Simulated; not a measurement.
**InSb: W on a In site**

Aim: put W on a In site into a supercell of InSb (I-4m2 host), relax it, and see where its spin, its levels and any extra charge sit.

Computed with an electronic-structure code (DFT PBE, scalar-relativistic, plane waves, PAW, unless a step's input says otherwise).

## 1. The system as given

The structure is tetragonal, space group I-4m2 (No. 119). The conventional cell has a = 5.889 Å, b = 5.889 Å, c = 3.273 Å, α = 90.00°, β = 90.00°, γ = 90.00°. Around In (site symmetry -4m2) lie 4 Sb at 3.06 Å and 2 In at 3.27 Å. Around Sb (site symmetry -4m2) lie 4 In at 3.06 Å and 2 Sb at 3.27 Å.

As a file:

```
CELL_PARAMETERS angstrom
11.77896 0.00000 0.00000
0.00000 11.77896 0.00000
0.00000 0.00000 13.09102
ATOMIC_POSITIONS crystal
In 0.25000 0.00000 0.06250
In 0.75000 0.00000 0.06250
In 0.00000 0.25000 0.18750
In 0.25000 0.50000 0.06250
In 0.25000 0.00000 0.31250
In 0.50000 0.25000 0.18750
In 0.75000 0.50000 0.06250
In 0.75000 0.00000 0.31250
In 0.00000 0.75000 0.18750
In 0.00000 0.25000 0.43750
In 0.25000 0.50000 0.31250
In 0.50000 0.75000 0.18750
In 0.25000 0.00000 0.56250
In 0.50000 0.25000 0.43750
In 0.75000 0.50000 0.31250
In 0.75000 0.00000 0.56250
In 0.00000 0.75000 0.43750
In 0.00000 0.25000 0.68750
In 0.25000 0.50000 0.56250
In 0.50000 0.75000 0.43750
In 0.25000 0.00000 0.81250
In 0.50000 0.25000 0.68750
In 0.75000 0.50000 0.56250
In 0.75000 0.00000 0.81250
In 0.00000 0.75000 0.68750
In 0.00000 0.25000 0.93750
In 0.25000 0.50000 0.81250
In 0.50000 0.75000 0.68750
In 0.50000 0.25000 0.93750
In 0.75000 0.50000 0.81250
In 0.00000 0.75000 0.93750
In 0.50000 0.75000 0.93750
Sb 0.00000 0.00000 0.00000
Sb 0.50000 0.00000 0.00000
Sb 0.00000 0.50000 0.00000
Sb 0.00000 0.00000 0.25000
Sb 0.25000 0.25000 0.12500
Sb 0.50000 0.50000 0.00000
Sb 0.50000 0.00000 0.25000
Sb 0.75000 0.25000 0.12500
Sb 0.00000 0.50000 0.25000
Sb 0.25000 0.75000 0.12500
Sb 0.00000 0.00000 0.50000
Sb 0.25000 0.25000 0.37500
Sb 0.50000 0.50000 0.25000
Sb 0.75000 0.75000 0.12500
Sb 0.50000 0.00000 0.50000
Sb 0.75000 0.25000 0.37500
Sb 0.00000 0.50000 0.50000
Sb 0.25000 0.75000 0.37500
Sb 0.00000 0.00000 0.75000
Sb 0.25000 0.25000 0.62500
Sb 0.50000 0.50000 0.50000
Sb 0.75000 0.75000 0.37500
Sb 0.50000 0.00000 0.75000
Sb 0.75000 0.25000 0.62500
Sb 0.00000 0.50000 0.75000
Sb 0.25000 0.75000 0.62500
Sb 0.25000 0.25000 0.87500
Sb 0.50000 0.50000 0.75000
Sb 0.75000 0.75000 0.62500
Sb 0.75000 0.25000 0.87500
Sb 0.25000 0.75000 0.87500
Sb 0.75000 0.75000 0.87500
```

The runs take a perfect supercell of 64 atoms; the defect goes to fractional position (0.250, 0.000, 0.062).

## 2. The perfect supercell

Input file input.yaml:

```yaml
crystal:
  lattice:
    - [11.77896, 0.0, 0.0]
    - [0.0, 11.77896, 0.0]
    - [0.0, 0.0, 13.091016]
  atoms:
    - { symbol: In, position: [0.25, 0.0, 0.0625] }
    - { symbol: In, position: [0.75, 0.0, 0.0625] }
    - { symbol: In, position: [0.0, 0.25, 0.1875] }
    - { symbol: In, position: [0.25, 0.5, 0.0625] }
    - { symbol: In, position: [0.25, 0.0, 0.3125] }
    - { symbol: In, position: [0.5, 0.25, 0.1875] }
    - { symbol: In, position: [0.75, 0.5, 0.0625] }
    - { symbol: In, position: [0.75, 0.0, 0.3125] }
    - { symbol: In, position: [0.0, 0.75, 0.1875] }
    - { symbol: In, position: [0.0, 0.25, 0.4375] }
    - { symbol: In, position: [0.25, 0.5, 0.3125] }
    - { symbol: In, position: [0.5, 0.75, 0.1875] }
    - { symbol: In, position: [0.25, 0.0, 0.5625] }
    - { symbol: In, position: [0.5, 0.25, 0.4375] }
    - { symbol: In, position: [0.75, 0.5, 0.3125] }
    - { symbol: In, position: [0.75, 0.0, 0.5625] }
    - { symbol: In, position: [0.0, 0.75, 0.4375] }
    - { symbol: In, position: [0.0, 0.25, 0.6875] }
    - { symbol: In, position: [0.25, 0.5, 0.5625] }
    - { symbol: In, position: [0.5, 0.75, 0.4375] }
    - { symbol: In, position: [0.25, 0.0, 0.8125] }
    - { symbol: In, position: [0.5, 0.25, 0.6875] }
    - { symbol: In, position: [0.75, 0.5, 0.5625] }
    - { symbol: In, position: [0.75, 0.0, 0.8125] }
    - { symbol: In, position: [0.0, 0.75, 0.6875] }
    - { symbol: In, position: [0.0, 0.25, 0.9375] }
    - { symbol: In, position: [0.25, 0.5, 0.8125] }
    - { symbol: In, position: [0.5, 0.75, 0.6875] }
    - { symbol: In, position: [0.5, 0.25, 0.9375] }
    - { symbol: In, position: [0.75, 0.5, 0.8125] }
    - { symbol: In, position: [0.0, 0.75, 0.9375] }
    - { symbol: In, position: [0.5, 0.75, 0.9375] }
    - { symbol: Sb, position: [0.0, 0.0, 0.0] }
    - { symbol: Sb, position: [0.5, 0.0, 0.0] }
    - { symbol: Sb, position: [0.0, 0.5, 0.0] }
    - { symbol: Sb, position: [0.0, 0.0, 0.25] }
    - { symbol: Sb, position: [0.25, 0.25, 0.125] }
    - { symbol: Sb, position: [0.5, 0.5, 0.0] }
    - { symbol: Sb, position: [0.5, 0.0, 0.25] }
    - { symbol: Sb, position: [0.75, 0.25, 0.125] }
    - { symbol: Sb, position: [0.0, 0.5, 0.25] }
    - { symbol: Sb, position: [0.25, 0.75, 0.125] }
    - { symbol: Sb, position: [0.0, 0.0, 0.5] }
    - { symbol: Sb, position: [0.25, 0.25, 0.375] }
    - { symbol: Sb, position: [0.5, 0.5, 0.25] }
    - { symbol: Sb, position: [0.75, 0.75, 0.125] }
    - { symbol: Sb, position: [0.5, 0.0, 0.5] }
    - { symbol: Sb, position: [0.75, 0.25, 0.375] }
    - { symbol: Sb, position: [0.0, 0.5, 0.5] }
    - { symbol: Sb, position: [0.25, 0.75, 0.375] }
    - { symbol: Sb, position: [0.0, 0.0, 0.75] }
    - { symbol: Sb, position: [0.25, 0.25, 0.625] }
    - { symbol: Sb, position: [0.5, 0.5, 0.5] }
    - { symbol: Sb, position: [0.75, 0.75, 0.375] }
    - { symbol: Sb, position: [0.5, 0.0, 0.75] }
    - { symbol: Sb, position: [0.75, 0.25, 0.625] }
    - { symbol: Sb, position: [0.0, 0.5, 0.75] }
    - { symbol: Sb, position: [0.25, 0.75, 0.625] }
    - { symbol: Sb, position: [0.25, 0.25, 0.875] }
    - { symbol: Sb, position: [0.5, 0.5, 0.75] }
    - { symbol: Sb, position: [0.75, 0.75, 0.625] }
    - { symbol: Sb, position: [0.75, 0.25, 0.875] }
    - { symbol: Sb, position: [0.25, 0.75, 0.875] }
    - { symbol: Sb, position: [0.75, 0.75, 0.875] }
basis:
  ecutwfc: 420
  fft_grid_basis: typed
kpoints:
  mp_grid: { grid: [1, 1, 1] }
hamiltonian:
  xc: pbe
  pseudopotentials: { kind: paw }
scf:
  occupations: { method: gaussian, width: 0.05 }
output:
  forces: true
  stress: false
  eigenvalues: true
  bader: false
  write_density: true
  volumetric_format: npy
```

Launch:

```console
$ dft run input.yaml --threads 8 --pin off --max-ram 16384MiB --backend cpu --events-out ev --progress --plain --runs-dir out
```

Output, cut to the lines that bear on the results:

```text
Warning: RAYON_NUM_THREADS=8 ignored (pool sized by the plan → 8); use --threads N
[...]
Pseudopotentials: kind: paw
Pseudopotential: In, paw, valence charge 13, recommended cutoff 420 eV (normal), In.paw
Pseudopotential: Sb, paw, valence charge 15, recommended cutoff 420 eV (normal), Sb.paw
Functional definition: PBE
[...]
Crystal: 64 atoms, lattice volume = 1816.299 Å³
Basis set: ecut = 420 eV, 35507 PW (Γ), exchange–correlation on 160×160×180 points (8 copies of the dense FFT grid, shifted against one another)
Bands: 538, of which v1, the nominal top of the filled ones, is band 448 counted from 1 (447 counted from 0)
Symmetry: 256 space group operations
[...]
SCF converged after 7 iterations
Free energy (F): -386638.866225 eV
[...]
E sigma→0 (E₀):  -386638.793428 eV
Entropy (-TS):   -0.145594 eV (-2.275 meV/atom)
Fermi energy:    9.530786 eV
[...]
--- Forces (eV/Å), atoms counted from 1 ---
  atom   1  In     0.00000000     0.00000000    -0.00000000
  atom   2  In     0.00000000     0.00000000     0.00000000
  atom   3  In     0.00000000     0.00000000    -0.00000000
  atom   4  In     0.00000000     0.00000000    -0.00000000
  atom   5  In     0.00000000     0.00000000    -0.00000000
  atom   6  In     0.00000000     0.00000000     0.00000000
  atom   7  In     0.00000000     0.00000000    -0.00000000
  atom   8  In     0.00000000     0.00000000     0.00000000
[...]
--- Band table (eV) ---
[...]
```

Run time: 7.3 s. Hardware: 8 threads of Intel Xeon 6975P-C (Granite Rapids), shared host; peak memory 2.7 GiB.

## 3. Relaxing the defect cell

Atoms within 3.2 Å of the site are nudged at random by about 0.03 Å, and the nearest get small starting moments, so that symmetry and spin can break.

Edit input.yaml of step 2 so:

```diff
@@ -6,3 +6,3 @@
   atoms:
-    - { symbol: In, position: [0.25, 0.0, 0.0625] }
+    - { symbol: W, position: [0.2501133294, -0.0033091138, 0.0622953697], spin: 0.5 }
     - { symbol: In, position: [0.75, 0.0, 0.0625] }
@@ -38,7 +38,7 @@
     - { symbol: In, position: [0.5, 0.75, 0.9375] }
-    - { symbol: Sb, position: [0.0, 0.0, 0.0] }
-    - { symbol: Sb, position: [0.5, 0.0, 0.0] }
+    - { symbol: Sb, position: [0.0004108598, 0.0028154568, 0.0038447806], spin: 0.5 }
+    - { symbol: Sb, position: [0.4995603059, 0.0002552786, 0.0026261977], spin: 0.5 }
     - { symbol: Sb, position: [0.0, 0.5, 0.0] }
     - { symbol: Sb, position: [0.0, 0.0, 0.25] }
-    - { symbol: Sb, position: [0.25, 0.25, 0.125] }
+    - { symbol: Sb, position: [0.2525804039, 0.250218036, 0.1228635324], spin: 0.5 }
     - { symbol: Sb, position: [0.5, 0.5, 0.0] }
@@ -47,3 +47,3 @@
     - { symbol: Sb, position: [0.0, 0.5, 0.25] }
-    - { symbol: Sb, position: [0.25, 0.75, 0.125] }
+    - { symbol: Sb, position: [0.2544545022, 0.7498207994, 0.1223222088], spin: 0.5 }
     - { symbol: Sb, position: [0.0, 0.0, 0.5] }
@@ -70,2 +70,4 @@
     - { symbol: Sb, position: [0.75, 0.75, 0.875] }
+magnetization:
+  spin_polarized: true
 basis:
@@ -83,5 +85,10 @@
   stress: false
-  eigenvalues: true
+  eigenvalues: false
   bader: false
-  write_density: true
+  write_density: false
   volumetric_format: npy
+  populations: true
+relax:
+  adjacent_minimum: "off"
+  max_steps: 30
+  f_tol: 0.05
```

Launch:

```console
$ dft run input.yaml --threads 8 --pin off --max-ram 16384MiB --backend cpu --events-out ev --progress --plain --runs-dir out
```

Output:

```text
settings of this run that can trade accuracy for cost: output.eigenvalues: false. Do not mix this run's numbers with those of runs without the same settings; the input reference describes each key
Warning: RAYON_NUM_THREADS=8 ignored (pool sized by the plan → 8); use --threads N
Engine: dft, x86_64-unknown-linux-gnu
[... 1 set-up line as earlier in the session ...]
Pseudopotential: W, paw, valence charge 14, recommended cutoff 420 eV (normal), W.paw
[... 3 set-up lines as earlier in the session ...]
  parameter kappa = 0.804
  parameter beta = 0.06672455060314922
  exchange = pbe_x(kappa = kappa, mu = beta*pi^2/3)
  correlation = pbe_c(beta = beta)
Crystal: 64 atoms, lattice volume = 1816.299 Å³
Basis set: ecut = 420 eV, 35507 PW (Γ), exchange–correlation on 160×160×180 points (8 copies of the dense FFT grid, shifted against one another)
Bands: 540, of which v1, the nominal top of the filled ones, is band 449 counted from 1 (448 counted from 0)
Symmetry: 1 space group operations
Space group: P1 (ITA 1), of the structure as read, at distance tolerance 1.2e-4 Å
Magnetic group: BNS 1.1 (UNI 1), of the structure as read, at distance tolerance 1.2e-4 Å
k-points: 1
Non-local potential: W, projectors of the file, l = 0: 3, l = 1: 2, l = 2: 2, l = 3: 1
Non-local potential: In, projectors of the file, l = 0: 2, l = 1: 2, l = 2: 2, l = 3: 2
Non-local potential: Sb, projectors of the file, l = 0: 2, l = 1: 2, l = 2: 2, l = 3: 2
PAW form: soft (Blöchl's): semilocal exchange-correlation on the pseudo side does not see the compensation charge
PAW one-centre angular grid: W, 590 points (default); XC on 64 Gauss nodes
PAW one-centre angular grid: In, 590 points (default); XC on 64 Gauss nodes
PAW one-centre angular grid: Sb, 590 points (default); XC on 64 Gauss nodes
Initial density: superposition of atomic densities (chi_scale 0.1, normalization cell, long waves kept (reshape's long-wave potential 0.18 eV rms))
Starting moments: Σ|m| = 2.5 μB on 5 of 64 sites
Initial wavefunctions: pseudopotential atomic-orbital guess
Functional: x = pbe(κ = 0.804, μ = 0.2195149727645171), c = pbe(β = 0.06672455060314922)
SCF iter   1: F=—  HF=-391424.047396 eV  |F-HF|=—  |Δ(HF+E_count)|=         —  Δρ=1.28e-2 (↑1.28e-2 ↓1.16e-2)  dr2=5.10e1  dr2_m=4.12e-2  M=0.946 μB ∫|m|=1.639 μB  β_m=0.30  ethr=3.10e-3  ⟨swp⟩=6.0  Hψ=3844  notcnv=0  defer=19
Mixer restart at iter 1: flushing history
preconditioner: auto → Resta (q_TF=auto, 2.426 Å⁻¹)  ε∞=3.8  [insulator: Δε(μ)=0.136 eV  Ē_g=12.358 eV  σ=0.050 eV  W_gap=0.95  n_scr=438 (ndim 8)  ℏωp=20.8 eV  f_vac=0.000  D(μ)=3.54/eV (n_scr^D=6)  ε∞_Penn≈3.8]
spin=Collinear: Resta preconditioning applied to the charge; magnetization (m = ρ↑ − ρ↓) channel mixes plain (no charge-response kernel on spin).
SCF iter   2: F=—  HF=-391421.510537 eV  |F-HF|=—  |Δ(HF+E_count)|=    2.54e0  Δρ=6.27e-3 (↑6.06e-3 ↓6.27e-3)  dr2=3.68e0  dr2_m=4.28e-2  M=0.311 μB ∫|m|=1.382 μB  β_m=0.32  ethr=3.10e-3  ⟨swp⟩=3.0  Hψ=2173  notcnv=0  defer=162
preconditioner: auto → Kerker (q_TF=auto, 2.426 Å⁻¹)  [metal: Δε(μ)=0.050 eV  Ē_g=12.459 eV  σ=0.050 eV  W_gap=0.47  n_scr=438 (ndim 8)  ℏωp=20.8 eV  f_vac=0.000  D(μ)=42.40/eV (n_scr^D=260)]
spin=Collinear: Kerker preconditioning applied to the charge; magnetization (m = ρ↑ − ρ↓) channel mixes plain (no charge-response kernel on spin).
SCF iter   3: F=—  HF=-391421.452269 eV  |F-HF|=—  |Δ(HF+E_count)|=   5.83e-2  Δρ=4.90e-3 (↑4.76e-3 ↓4.90e-3)  dr2=2.58e0  dr2_m=2.96e-2  M=0.251 μB ∫|m|=1.328 μB  β_m=0.66  ethr=4.10e-4  ⟨swp⟩=2.0  Hψ=1105  notcnv=0  defer=162
SCF iter   4: F=—  HF=-391421.652579 eV  |F-HF|=—  |Δ(HF+E_count)|=   2.00e-1  Δρ=1.24e-3 (↑9.23e-4 ↓1.24e-3)  dr2=2.96e-1  dr2_m=6.11e-3  M=-0.020 μB ∫|m|=1.565 μB  β_m=0.77  ethr=2.88e-4  ⟨swp⟩=3.0  Hψ=2013  notcnv=0  defer=162
[... 161 lines left out ...]
    - { symbol: Sb, position: [0.2500470154511207, 0.7686366178930147, 0.1384726208546451] }
    - { symbol: Sb, position: [-0.008285512663376437, 0.0002571798331368391, 0.4943967574658179] }
    - { symbol: Sb, position: [0.24996583849333043, 0.25744707562852875, 0.3781559783044752] }
    - { symbol: Sb, position: [0.4960090037068712, 0.50019726109262, 0.2512901044600955] }
    - { symbol: Sb, position: [0.7500085345953449, 0.7469401181050821, 0.1217899060310424] }
    - { symbol: Sb, position: [0.5087170604141005, 0.00020074622798726914, 0.49445892721220946] }
    - { symbol: Sb, position: [0.7500465944221822, 0.25532582592917596, 0.3716067991904925] }
    - { symbol: Sb, position: [-0.0017195548087126377, 0.499879386283764, 0.5020903759762179] }
    - { symbol: Sb, position: [0.24999483970940858, 0.742291668221515, 0.3789527151767318] }
    - { symbol: Sb, position: [-0.009591108057554209, 0.00017605789806962618, 0.7449990678589663] }
    - { symbol: Sb, position: [0.24990821191677923, 0.25064569412086307, 0.6283309907185688] }
    - { symbol: Sb, position: [0.50244637533893, 0.4998481371365265, 0.5022181030680621] }
    - { symbol: Sb, position: [0.7500783660136432, 0.7447765559490829, 0.37191878898182973] }
    - { symbol: Sb, position: [0.5096406544939908, 0.00016174548848448984, 0.7446810478348458] }
    - { symbol: Sb, position: [0.7498649031184109, 0.2564457405730917, 0.6295014778720381] }
    - { symbol: Sb, position: [-0.005102201999564155, 0.5000492646118718, 0.7569408527110828] }
    - { symbol: Sb, position: [0.24996585852179462, 0.7491563513819538, 0.6294709483509664] }
    - { symbol: Sb, position: [0.2500617954470387, 0.17627786962088268, 0.9188414974602027] }
    - { symbol: Sb, position: [0.505515349230781, 0.5000166255782256, 0.7570968821927417] }
    - { symbol: Sb, position: [0.7498997607446894, 0.7435413281101306, 0.6291783483507019] }
    - { symbol: Sb, position: [0.7499099408015667, 0.23915407383318169, 0.880977305517751] }
    - { symbol: Sb, position: [0.25004103537339695, 0.8229771906393935, 0.9180790223392016] }
    - { symbol: Sb, position: [0.749936855368249, 0.7601097285249774, 0.8798678949501078] }
--- Löwdin populations: 64 sites ---
  site symbol       q [e]    m [muB]
     0      W     13.8582    -0.1695
     1     In     13.0214     0.0025
     2     In     13.1097    -0.0095
     3     In     13.0318     0.0057
     4     In     13.1788     0.0033
     5     In     13.1103    -0.0096
     6     In     13.1361     0.0023
     7     In     13.0458     0.0017
     8     In     13.1089    -0.0098
     9     In     13.0993    -0.0016
    10     In     13.1047     0.0017
    11     In     13.1094    -0.0098
    12     In     13.0797     0.0012
    13     In     13.0994    -0.0016
    14     In     13.0882     0.0017
    15     In     13.0991     0.0009
    16     In     13.0994    -0.0016
    17     In     13.1166    -0.0027
    18     In     13.1003     0.0006
    19     In     13.0995    -0.0015
    20     In     13.1794     0.0011
    21     In     13.1167    -0.0027
    22     In     13.0832     0.0006
    23     In     13.1064     0.0002
    24     In     13.1170    -0.0027
    25     In     13.1428    -0.0018
    26     In     12.9597     0.0019
    27     In     13.1171    -0.0027
    28     In     13.1428    -0.0017
    29     In     13.0956     0.0006
    30     In     13.1436    -0.0017
    31     In     13.1435    -0.0016
    32     Sb     14.8608    -0.0379
    33     Sb     14.8617    -0.0383
    34     Sb     14.8357    -0.0427
    35     Sb     14.8531    -0.0496
    36     Sb     14.9115    -0.0783
    37     Sb     14.8360    -0.0423
    38     Sb     14.8522    -0.0501
    39     Sb     14.8212    -0.0303
    40     Sb     14.8561    -0.0525
    41     Sb     14.9044    -0.0842
    42     Sb     14.8715     0.0014
    43     Sb     14.8546     0.0015
    44     Sb     14.8561    -0.0526
    45     Sb     14.8216    -0.0316
    46     Sb     14.8711     0.0014
    47     Sb     14.8729    -0.0024
    48     Sb     14.8933     0.0013
    49     Sb     14.8548     0.0015
    50     Sb     14.8361     0.0058
    51     Sb     14.8784    -0.0017
    52     Sb     14.8933     0.0013
    53     Sb     14.8716    -0.0028
    54     Sb     14.8351     0.0059
    55     Sb     14.8862     0.0005
    56     Sb     14.8295     0.0045
    57     Sb     14.8778    -0.0020
    58     Sb     14.8024     0.0004
    59     Sb     14.8290     0.0045
    60     Sb     14.8858     0.0003
    61     Sb     14.8554     0.0030
    62     Sb     14.8074     0.0004
    63     Sb     14.8560     0.0035
  spilling = 0.001698 (of n_electrons = 897.000000)
settings of this run that can trade accuracy for cost: output.eigenvalues: false. Do not mix this run's numbers with those of runs without the same settings; the input reference describes each key
```

It took 6.5 min on 8 threads of Intel Xeon 6975P-C (Granite Rapids), shared host; peak memory 6 GiB.

```csv
step,energy from step 1 (eV),largest force component (eV/Å)
1,0.000,1.343
2,-1.014,0.687
3,-1.316,0.545
4,-1.403,0.125
5,-1.449,0.095
6,-1.471,0.085
7,-1.492,0.069
8,-1.536,0.146
9,-1.567,0.114
10,-1.575,0.114
11,-1.581,0.107
12,-1.597,0.172
13,-1.612,0.128
14,-1.628,0.422
15,-1.656,0.225
16,-1.610,0.284
17,-1.696,0.036
18,-1.698,0.044
```

[end of part 1 of 3]
